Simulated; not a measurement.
# KCNO: ab initio molecular dynamics

The task, for KCNO: run short molecular dynamics at set temperatures.

Computed with an electronic-structure code (DFT PBE, scalar-relativistic, plane waves, PAW, unless a step's input says otherwise).

**1. The system as given**

The structure is orthorhombic, space group Ima2 (No. 46). Conventional cell: a = 7.157 Å, b = 6.146 Å, c = 6.176 Å, α = 90.00°, β = 90.00°, γ = 90.00°. K (site symmetry 2) has 4 N at 2.97 to 2.98 Å and 4 O at 2.97 to 3.00 Å as nearest neighbours. C (site symmetry m) is surrounded by 1 N at 1.20 Å and 1 O at 1.23 Å. N (site symmetry m) is surrounded by 1 C at 1.20 Å. O (site symmetry m) is surrounded by 1 C at 1.23 Å.

Coordinates:

```cif
data_structure
_symmetry_space_group_name_H-M 'Ima2'
_symmetry_Int_Tables_number 46
_cell_length_a 7.1574
_cell_length_b 6.1459
_cell_length_c 6.1759
_cell_angle_alpha 90.000
_cell_angle_beta 90.000
_cell_angle_gamma 90.000
_cell_volume 271.67
loop_
_atom_site_label
_atom_site_type_symbol
_atom_site_symmetry_multiplicity
_atom_site_Wyckoff_symbol
_atom_site_fract_x
_atom_site_fract_y
_atom_site_fract_z
_atom_site_occupancy
K1 K 4 a 0.00000 0.00000 0.25262 1
C1 C 4 b 0.25000 0.49709 0.24853 1
N1 N 4 b 0.25000 0.36092 0.10991 1
O1 O 4 b 0.75000 0.13951 0.88893 1
```

The structure comes from the Materials Project (structure only).

**2. A first look at the start**

File input.yaml:

```yaml
crystal:
  lattice:
    - [-3.578679, 3.072944, 3.087969]
    - [3.578679, -3.072944, 3.087969]
    - [3.578679, 3.072944, -3.087969]
  atoms:
    - { symbol: K, position: [0.252622, 0.252622, 0.0] }
    - { symbol: K, position: [0.252622, 0.752622, 0.5] }
    - { symbol: C, position: [0.745627, 0.498533, 0.747094] }
    - { symbol: C, position: [0.751439, 0.998533, 0.252906] }
    - { symbol: "N", position: [0.470837, 0.3599125, 0.6109245] }
    - { symbol: "N", position: [0.748988, 0.8599125, 0.3890755] }
    - { symbol: O, position: [0.028441, 0.638933, 0.889508] }
    - { symbol: O, position: [0.749425, 0.138933, 0.110492] }
basis:
  ecutwfc: 420
kpoints:
  mp_grid: { grid: [4, 4, 4] }
hamiltonian:
  xc: pbe
scf:
  occupations: { method: gaussian, width: 0.1 }
output:
  forces: true
  stress: true
  eigenvalues: true
```

Command:

```sh
$ dft run input.yaml --threads 4 --pin off --max-ram 5120MiB --backend cpu --events-out ev --progress --plain --runs-dir out
```

Log, shortened:

```text
Warning: RAYON_NUM_THREADS=4 ignored (pool sized by the plan → 4); use --threads N
[...]
Pseudopotentials: kind: paw
Pseudopotential: K, paw, valence charge 9, recommended cutoff 420 eV (normal), K.paw
Pseudopotential: C, paw, valence charge 4, recommended cutoff 420 eV (normal), C.paw
Pseudopotential: N, paw, valence charge 5, recommended cutoff 420 eV (normal), N.paw
Pseudopotential: O, paw, valence charge 6, recommended cutoff 420 eV (normal), O.paw
Functional definition: PBE
[...]
Crystal: 8 atoms, lattice volume = 135.835 Å³
Basis set: ecut = 420 eV, 2655 PW (Γ), exchange–correlation on 80×80×80 points (8 copies of the dense FFT grid, shifted against one another)
Bands: 32, of which v1, the nominal top of the filled ones, is band 24 counted from 1 (23 counted from 0)
Symmetry: 4 space group operations
Space group: Ima2 (ITA 46), of the structure as read, at distance tolerance 5.1e-5 Å
k-points: 18 of 64 (time reversal used)
[...]
SCF iter   1: F=—  HF=-5483.254597 eV  |F-HF|=—  |Δ(HF+E_count)|=         —  Δρ=2.14e-3  dr2=4.16e-3  ethr=1.77e-3  ⟨swp⟩=7.4  Hψ=2958  notcnv=0
[...]
SCF iter   7: F=-5483.258402 eV  HF=-5483.258402 eV  |F-HF|=1.12e-7  |Δ(HF+E_count)|=   5.59e-7  Δρ=7.21e-6  dr2=3.70e-8  ethr=2.08e-10  ⟨swp⟩=9.9  Hψ=2624  notcnv=0
[...]
SCF converged after 7 iterations
Free energy (F): -5483.258402 eV
[...]
E sigma→0 (E₀):  -5483.258402 eV
Fermi energy:    4.201625 eV
[...]
--- Forces (eV/Å), atoms counted from 1 ---
  atom   1  K     -0.00000000    -0.00000000     0.02848835
  atom   2  K      0.00000000     0.00000000     0.02848835
  atom   3  C     -0.00000000     0.16451142     0.06656690
  atom   4  C      0.00000000    -0.16451142     0.06656690
  atom   5  N      0.00000000     0.09922242     0.14528898
  atom   6  N      0.00000000    -0.09922242     0.14528898
  atom   7  O      0.00000000    -0.29018790    -0.24043847
  atom   8  O     -0.00000000     0.29018790    -0.24043847
[...]
--- Stress (GPa, compression-positive) ---
        0.177426       0.000000      -0.000000
        0.000000      -0.694082       0.000000
       -0.000000       0.000000      -0.543744
  P = ⅓ Tr σ = -0.3535 GPa (-3.535 kbar)
--- Band table (eV; the first three rows and the last of 18) ---
[...]
```

It took 1.6 s on 4 threads of an Arm CPU, shared host; peak memory 0.48 GiB.

No relaxation comes first: the listed cell is the starting point.

**3. The perfect supercell on the trajectory's mesh**

File input.yaml:

```yaml
crystal:
  lattice:
    - [0.0, 6.145888, 0.0]
    - [0.0, 0.0, 6.175938]
    - [7.157358, 0.0, 0.0]
  atoms:
    - { symbol: K, position: [0.0, 0.252622, 0.0] }
    - { symbol: K, position: [0.5, 0.752622, 0.5] }
    - { symbol: K, position: [0.0, 0.252622, 0.5] }
    - { symbol: K, position: [0.5, 0.752622, 0.0] }
    - { symbol: C, position: [0.497094, 0.248533, 0.25] }
    - { symbol: C, position: [0.997094, 0.748533, 0.75] }
    - { symbol: C, position: [0.002906, 0.748533, 0.25] }
    - { symbol: C, position: [0.502906, 0.248533, 0.75] }
    - { symbol: "N", position: [0.3609245, 0.1099125, 0.25] }
    - { symbol: "N", position: [0.8609245, 0.6099125, 0.75] }
    - { symbol: "N", position: [0.1390755, 0.6099125, 0.25] }
    - { symbol: "N", position: [0.6390755, 0.1099125, 0.75] }
    - { symbol: O, position: [0.139508, 0.888933, 0.75] }
    - { symbol: O, position: [0.639508, 0.388933, 0.25] }
    - { symbol: O, position: [0.360492, 0.388933, 0.75] }
    - { symbol: O, position: [0.860492, 0.888933, 0.25] }
  symmetry: { detect: false }
basis:
  ecutwfc: 420
kpoints:
  mp_grid: { grid: [2, 2, 2], shift: [0.5, 0.5, 0.5] }
hamiltonian:
  xc: pbe
scf:
  occupations: { method: gaussian, width: 0.1 }
output:
  forces: true
  stress: true
  eigenvalues: true
```

Command:

```sh
$ dft run input.yaml --threads 4 --pin off --max-ram 5120MiB --backend cpu --events-out ev --progress --plain --runs-dir out
```

Log, shortened:

```text
Warning: RAYON_NUM_THREADS=4 ignored (pool sized by the plan → 4); use --threads N
[...]
[... 6 set-up lines as earlier in the session ...]
[...]
Crystal: 16 atoms, lattice volume = 271.669 Å³
Basis set: ecut = 420 eV, 5279 PW (Γ), exchange–correlation on 90×90×96 points (8 copies of the dense FFT grid, shifted against one another)
Bands: 64, of which v1, the nominal top of the filled ones, is band 48 counted from 1 (47 counted from 0)
Symmetry: 1 space group operations
k-points: 4 of 8 (time reversal used)
[...]
SCF iter   7: F=-10966.517197 eV  HF=-10966.517196 eV  |F-HF|=1.81e-7  |Δ(HF+E_count)|=   1.54e-6  Δρ=6.77e-6  dr2=7.06e-8  ethr=1.04e-10  ⟨swp⟩=9.0  Hψ=980  notcnv=0
[...]
SCF converged after 7 iterations
Free energy (F): -10966.517197 eV
[...]
E sigma→0 (E₀):  -10966.517197 eV
Fermi energy:    4.579410 eV
[...]
--- Forces (eV/Å), atoms counted from 1 ---
  atom   1  K      0.00000142     0.00001493     0.02856225
  atom   2  K     -0.00000351    -0.00001124     0.02856425
  atom   3  K     -0.00000214     0.00001413     0.02856250
  atom   4  K      0.00000300    -0.00001166     0.02856399
  atom   5  C     -0.00000052     0.16483337     0.06696859
  atom   6  C     -0.00000002     0.16485005     0.06698641
  atom   7  C     -0.00000040    -0.16483640     0.06697107
  atom   8  C     -0.00000010    -0.16484869     0.06698567
[...]
--- Stress (GPa, compression-positive) ---
        0.189059      -0.000000       0.000000
       -0.000000      -0.691024       0.000006
        0.000000       0.000006      -0.538290
  P = ⅓ Tr σ = -0.3468 GPa (-3.468 kbar)
--- Band table (eV) ---
[...]
```

It took 1.8 s on 4 threads of an Arm CPU, shared host; peak memory 0.67 GiB.

**4. A trajectory at 800 K**

65 steps of 2 fs with no thermostat (constant energy), velocities drawn for 800 K, at 1.02 times the reference volume.

Changes to input.yaml since step 3:

```diff
@@ -2,5 +2,5 @@
   lattice:
-    - [0.0, 6.145888, 0.0]
-    - [0.0, 0.0, 6.175938]
-    - [7.157358, 0.0, 0.0]
+    - [0.0, 6.1865904312, 0.0]
+    - [0.0, 0.0, 6.2168394436]
+    - [7.2047591033, 0.0, 0.0]
   atoms:
@@ -22,3 +22,2 @@
     - { symbol: O, position: [0.860492, 0.888933, 0.25] }
-  symmetry: { detect: false }
 basis:
@@ -30,3 +29,5 @@
 scf:
-  occupations: { method: gaussian, width: 0.1 }
+  occupations: { method: fermi_dirac, width: 0.0689 }
+  lower_state_search: "off"
+  convergence: { dr2_threshold: 1.0e-07 }
 output:
@@ -34,2 +35,8 @@
   stress: true
-  eigenvalues: true
+md:
+  timestep: 2.0
+  n_steps: 65
+  ensemble: nve
+  temperature: 800.0
+  initial_velocities: maxwell_boltzmann
+  seed: 98156
```

Command:

```sh
$ dft run input.yaml --threads 4 --pin off --max-ram 5120MiB --backend cpu --events-out ev --progress --plain --runs-dir out
```

Log, shortened:

```text
Warning: md: disabling space-group detection — thermal motion breaks the input geometry's symmetry, so no spatial operation reduces the k-mesh or symmetrises the density; time reversal is kept, so that k and −k are solved as one point where they differ and the mesh holds both, and exact [...]
Warning: output.stress: scf.convergence.dr2_threshold = 1e-7 eV (the SCF's general default) is looser than the 1.6e-9 eV advised for a printed stress (1e-10 eV for each atom of the cell: 16). What an SCF threshold leaves in a stress goes as its square root, and in the free energy as the [...]
Warning: RAYON_NUM_THREADS=4 ignored (pool sized by the plan → 4); use --threads N
[...]
[... 6 set-up lines as earlier in the session ...]
[...]
Crystal: 16 atoms, lattice volume = 277.103 Å³
[...]
k-points: 4 of 8 (time reversal used)
[...]
SCF iter   1: F=—  HF=-10966.474529 eV  |F-HF|=—  |Δ(HF+E_count)|=         —  Δρ=2.15e-3  dr2=8.33e-3  ethr=1.77e-3  ⟨swp⟩=8.0  Hψ=1268  notcnv=0
[...]
md step     0: t =     0.00 fs  T =   800.0 K  F+E_penalty+E_count = -10966.48053898 eV  E_kin = 1.551120 eV  conserved = -10964.92941899 eV  P_inst = -1.2350 GPa  (7 SCF iters)
[...]
md step     2: t =     4.00 fs  T =   706.6 K  F+E_penalty+E_count = -10966.28100606 eV  E_kin = 1.370021 eV  conserved = -10964.91098490 eV  P_inst = -1.1472 GPa  (8 SCF iters)
[...]
md step     4: t =     8.00 fs  T =   715.6 K  F+E_penalty+E_count = -10966.31255429 eV  E_kin = 1.387392 eV  conserved = -10964.92516179 eV  P_inst = -0.5681 GPa  (9 SCF iters)
[...]
md step     6: t =    12.00 fs  T =   670.1 K  F+E_penalty+E_count = -10966.21323363 eV  E_kin = 1.299236 eV  conserved = -10964.91399733 eV  P_inst = 0.8537 GPa  (6 SCF iters)
[...]
md step     8: t =    16.00 fs  T =   655.5 K  F+E_penalty+E_count = -10966.19899199 eV  E_kin = 1.270869 eV  conserved = -10964.92812348 eV  P_inst = 2.2517 GPa  (6 SCF iters)
md step     9: t =    18.00 fs  T =   590.1 K  F+E_penalty+E_count = -10966.05538249 eV  E_kin = 1.144233 eV  conserved = -10964.91114971 eV  P_inst = 2.6458 GPa  (7 SCF iters)
md step    10: t =    20.00 fs  T =   577.2 K  F+E_penalty+E_count = -10966.03152433 eV  E_kin = 1.119202 eV  conserved = -10964.91232226 eV  P_inst = 2.4033 GPa  (8 SCF iters)
```

**5. The output, continued: dynamics (nve) at 800 K, volume x 1.02**

The log, continued, shortened:

```text
md step    11: t =    22.00 fs  T =   610.7 K  F+E_penalty+E_count = -10966.11296583 eV  E_kin = 1.184170 eV  conserved = -10964.92879629 eV  P_inst = 1.5815 GPa  (6 SCF iters)
[...]
md step    24: t =    48.00 fs  T =   328.6 K  F+E_penalty+E_count = -10965.55096387 eV  E_kin = 0.637186 eV  conserved = -10964.91377820 eV  P_inst = 3.0531 GPa  (7 SCF iters)
[...]
md step    37: t =    74.00 fs  T =   307.3 K  F+E_penalty+E_count = -10965.51736827 eV  E_kin = 0.595892 eV  conserved = -10964.92147603 eV  P_inst = 2.9424 GPa  (5 SCF iters)
[...]
md step    50: t =   100.00 fs  T =   264.5 K  F+E_penalty+E_count = -10965.42982453 eV  E_kin = 0.512880 eV  conserved = -10964.91694499 eV  P_inst = 3.7112 GPa  (9 SCF iters)
[...]
Free energy (F): -10965.758700 eV
[...]
E sigma→0 (E₀):  -10965.758700 eV
Fermi energy:    4.423556 eV
[...]
--- Forces (eV/Å), atoms counted from 1 ---
  atom   1  K     -0.46285915     0.20207280     0.06752373
  atom   2  K     -0.30549170     0.28696200     0.48330459
  atom   3  K      0.12992559    -0.36772268    -0.00816140
  atom   4  K     -0.00571757     0.52530682    -0.02381629
  atom   5  C     -0.01149148     0.38497467     0.42837854
  atom   6  C      0.07586576    -3.50609662    -2.09300170
  atom   7  C     -0.37785469    -0.60563124    -0.63935183
  atom   8  C      0.41600529    -0.90388355     0.65042268
[...]
--- Stress (GPa, compression-positive) ---
        1.509042      -0.162494      -0.442004
       -0.162493       2.203705       0.192206
       -0.442005       0.192212       2.638849
  P = ⅓ Tr σ = 2.1172 GPa (21.172 kbar)
--- MD trajectory: 65 steps, t = 0.0 → 130.0 fs ---
  final state: T = 432.3 K   F+E_penalty+E_count = -10965.75870042 eV   E_kin = 0.838122 eV
  conserved energy: peak-to-peak 2.191e-2 eV (1.370e-3 eV/atom) over 130.0 fs
```

Run time: 99 s. Hardware: 4 threads of an Arm CPU, shared host; peak memory 0.72 GiB.

**6. The trajectory in numbers**

Every 3 steps (energy changes from step 0; pressure with its kinetic part):

```csv
time (fs),T (K),potential (meV/atom),conserved (meV/atom),pressure (GPa)
0.0,800,0.0,0.00,-1.2
6.0,707,12.0,0.68,-0.9
12.0,670,16.7,0.96,0.9
18.0,590,26.6,1.14,2.6
24.0,595,25.2,0.34,0.6
30.0,496,37.1,0.29,-0.7
36.0,393,50.1,0.69,1.2
42.0,316,59.9,1.18,3.2
48.0,329,58.1,0.98,3.1
54.0,378,51.4,0.36,0.0
60.0,343,55.8,0.37,-0.2
66.0,319,58.9,0.65,2.8
72.0,259,66.9,1.33,3.5
78.0,326,58.2,0.73,1.6
84.0,293,61.9,0.49,-0.5
90.0,298,61.0,0.23,1.1
96.0,232,69.8,0.93,4.3
102.0,286,63.3,1.04,2.8
108.0,339,56.7,0.85,0.4
114.0,376,51.8,0.37,-0.1
120.0,394,49.4,0.24,2.6
126.0,361,54.1,0.88,4.5
```

Frames as positions (Å) and forces (eV/Å):

```xyz
16
Lattice="0.000 6.187 0.000 0.000 0.000 6.217 7.205 0.000 0.000" Properties=species:S:1:pos:R:3:forces:R:3 pbc="T T T" time_fs=86.0 T_K=256
K     0.328   -0.422    1.398   -0.610    0.248    0.072
K     3.671    3.125    5.081   -0.257   -0.149   -0.996
K     3.506    0.291    1.562    0.289   -0.252    0.056
K     0.090    3.007    4.578    0.013   -0.146   -0.014
C     1.838    3.093    1.528   -0.051    0.202    0.339
C     5.766    6.158    4.791    0.147   -3.100   -2.887
C     1.707   -0.155    4.413    0.140    0.733    0.467
C     4.740    3.419    1.525    0.127   -0.526    1.252
N     1.623    2.288    0.648    0.281    0.891    1.111
N     5.838    5.218    3.981   -0.354    2.994    2.215
N     1.717    0.782    3.668   -0.009   -0.361   -0.113
N     5.061    4.231    0.691   -0.045   -0.676    1.163
O     5.708    0.901    5.578   -0.160    0.289    0.289
O     2.051    3.942    2.421   -0.780   -1.185   -1.428
O     4.399    2.589    2.396    1.180    1.185   -1.459
O     1.718    5.158    5.273    0.089   -0.147   -0.067
16
Lattice="0.000 6.187 0.000 0.000 0.000 6.217 7.205 0.000 0.000" Properties=species:S:1:pos:R:3:forces:R:3 pbc="T T T" time_fs=130.0 T_K=432
K     0.270   -0.363    1.390   -0.463    0.202    0.068
K     3.643    3.088    4.861   -0.305    0.287    0.483
K     3.638    0.354    1.596    0.130   -0.368   -0.008
K     0.108    2.840    4.521   -0.006    0.525   -0.024
C     1.680    2.968    1.535   -0.011    0.385    0.428
C     5.738    6.335    4.679    0.076   -3.506   -2.093
C     1.846    0.041    4.524   -0.378   -0.606   -0.639
C     4.740    3.360    1.805    0.416   -0.904    0.650
N     1.634    2.077    0.752   -0.029   -0.453   -0.918
N     5.822    5.357    3.962   -0.118    1.461    0.706
N     1.730    0.824    3.628    0.331    0.353    0.300
N     4.902    4.106    0.901    0.103    0.798   -0.657
O     5.648    1.066    5.448   -0.339    1.613    1.437
O     1.713    3.875    2.350    0.048    0.070    0.221
O     4.632    2.528    2.706    0.339    0.156   -0.541
O     1.894    5.320    5.338    0.207   -0.014    0.586
```

Pair distribution functions g(r) over the second half, up to half the cell's height:

```csv
r (Å),C-N,C-O,N-O,K-N
1.05,0.0,0.0,0.0,0.0
1.15,27.6,6.7,0.0,0.0
1.25,11.9,29.6,0.0,0.0
1.35,0.0,0.0,0.0,0.0
1.45,0.0,0.0,0.0,0.0
1.55,0.0,0.0,0.0,0.0
1.65,0.0,0.0,0.0,0.0
1.75,0.0,0.0,0.0,0.0
1.85,0.0,0.0,0.0,0.0
1.95,0.0,0.0,0.0,0.0
2.05,0.0,0.0,0.0,0.0
2.15,0.0,0.0,0.0,0.0
2.25,0.0,0.0,0.0,0.0
2.35,0.0,0.0,2.9,0.0
2.45,0.0,0.0,6.5,0.5
2.55,0.0,0.0,0.0,0.6
2.65,0.0,0.0,0.0,0.7
2.75,0.0,0.9,0.0,3.4
2.85,0.0,0.9,0.0,7.0
2.95,0.8,1.7,0.1,3.8
```

**7. A check of the last frame with more k-points**

File input.yaml:

```yaml
crystal:
  lattice:
    - [0.0, 6.1865904312, 0.0]
    - [0.0, 0.0, 6.2168394436]
    - [7.2047591033, 0.0, 0.0]
  atoms:
    - { symbol: K, position: [0.9412855184, 0.2235731016, 0.0374545252] }
    - { symbol: K, position: [0.4990840892, 0.7818955677, 0.5056803619] }
    - { symbol: K, position: [0.0572297779, 0.2567507579, 0.5048759633] }
    - { symbol: K, position: [0.4590353291, 0.7272654392, 0.014976919] }
    - { symbol: C, position: [0.4797644533, 0.2468369644, 0.2331120919] }
    - { symbol: C, position: [0.0240488834, 0.7526109361, 0.7963509395] }
    - { symbol: C, position: [0.0065727106, 0.7277627375, 0.2562283611] }
    - { symbol: C, position: [0.5430374468, 0.2903724392, 0.6578960297] }
    - { symbol: "N", position: [0.3357860858, 0.1209062004, 0.2268198545] }
    - { symbol: "N", position: [0.8659091506, 0.6373179334, 0.8080368515] }
    - { symbol: "N", position: [0.1331118716, 0.5836013891, 0.2400915811] }
    - { symbol: "N", position: [0.6636978906, 0.1449822795, 0.6804180696] }
    - { symbol: O, position: [0.1723526378, 0.8762576965, 0.7839943155] }
    - { symbol: O, position: [0.6263213128, 0.3780527987, 0.2377221854] }
    - { symbol: O, position: [0.408629175, 0.4352035803, 0.6428427149] }
    - { symbol: O, position: [0.8598748126, 0.8586534889, 0.2629387659] }
basis:
  ecutwfc: 420
kpoints:
  mp_grid: { grid: [4, 4, 4] }
hamiltonian:
  xc: pbe
scf:
  occupations: { method: fermi_dirac, width: 0.0689 }
output:
  forces: true
  stress: true
  eigenvalues: true
  populations: true
```

Command:

```sh
$ dft run input.yaml --threads 4 --pin off --max-ram 5120MiB --backend cpu --events-out ev --progress --plain --runs-dir out
```

Log, shortened:

```text
Warning: RAYON_NUM_THREADS=4 ignored (pool sized by the plan → 4); use --threads N
[...]
[... 6 set-up lines as earlier in the session ...]
[...]
Crystal: 16 atoms, lattice volume = 277.103 Å³
Basis set: ecut = 420 eV, 5393 PW (Γ), exchange–correlation on 90×90×100 points (8 copies of the dense FFT grid, shifted against one another)
Bands: 64, of which v1, the nominal top of the filled ones, is band 48 counted from 1 (47 counted from 0)
[... 1 set-up line as earlier in the session ...]
Space group: P1 (ITA 1), of the structure as read, at distance tolerance 6.5e-5 Å
[...]
  atom   4  K     -0.00574029     0.52513606    -0.02402422
  atom   5  C     -0.01140727     0.38488041     0.42794263
  atom   6  C      0.07620350    -3.50647751    -2.09360394
  atom   7  C     -0.37752975    -0.60506237    -0.63974691
  atom   8  C      0.41625624    -0.90373913     0.65008946
[...]
--- Stress (GPa, compression-positive) ---
        1.510254      -0.162547      -0.442379
       -0.162545       2.200797       0.191694
       -0.442380       0.191699       2.636607
  P = ⅓ Tr σ = 2.1159 GPa (21.159 kbar)
--- Band table (eV; the first three rows and the last of 36) ---
[...]
--- Löwdin populations: 16 sites ---
  site symbol       q [e]
     0      K      8.1596
     1      K      8.1643
     2      K      8.1595
     3      K      8.1610
     4      C      3.5996
     5      C      3.6219
     6      C      3.5977
     7      C      3.6102
     8      N      5.5649
     9      N      5.5470
    10      N      5.5662
    11      N      5.5320
    12      O      6.4825
    13      O      6.4802
    14      O      6.5114
    15      O      6.4816
  spilling = 0.007921 (of n_electrons = 96.000000)
```

It took 20 s on 4 threads of an Arm CPU, shared host; peak memory 0.98 GiB.

Per atom:

```csv
atom,Löwdin electrons
K1,8.16
K2,8.16
K3,8.16
K4,8.16
C5,3.60
C6,3.62
C7,3.60
C8,3.61
N9,5.56
N10,5.55
N11,5.57
N12,5.53
O13,6.48
O14,6.48
O15,6.51
O16,6.48
```

The Löwdin counts miss 0.76 of the 96 electrons, which the atomic orbitals do not span, so they are no charges.

Against the trajectory's mesh the free energy moves by +0.1 meV/atom and the forces by up to 0.001 eV/Å.

**8. Results**

```
                                                quantity                              value
               mean temperature, second half (800 K run)                 323 K, spread 50 K
                  mean pressure, second half (800 K run)                            2.1 GPa
mean potential energy above the perfect cell (800 K run)                        61 meV/atom
       mean square move, first to last frame (800 K run)  C 0.18, K 0.14, N 0.15, O 0.22 Å²
      largest change of the conserved energy (800 K run)                      1.33 meV/atom
```

In words: Over the second half of the 800 K run the temperature averages 323 K, with a standard deviation of 50 K; without a thermostat part of the starting kinetic energy has gone into potential energy. The conserved energy moves by 1.33 meV/atom, 1.3 % of the kinetic energy at the starting temperature, which is small. The coarse mesh of the trajectory leaves force errors of up to 0.00 eV/Å. Runs this short are not equilibrated, so the means are rough.
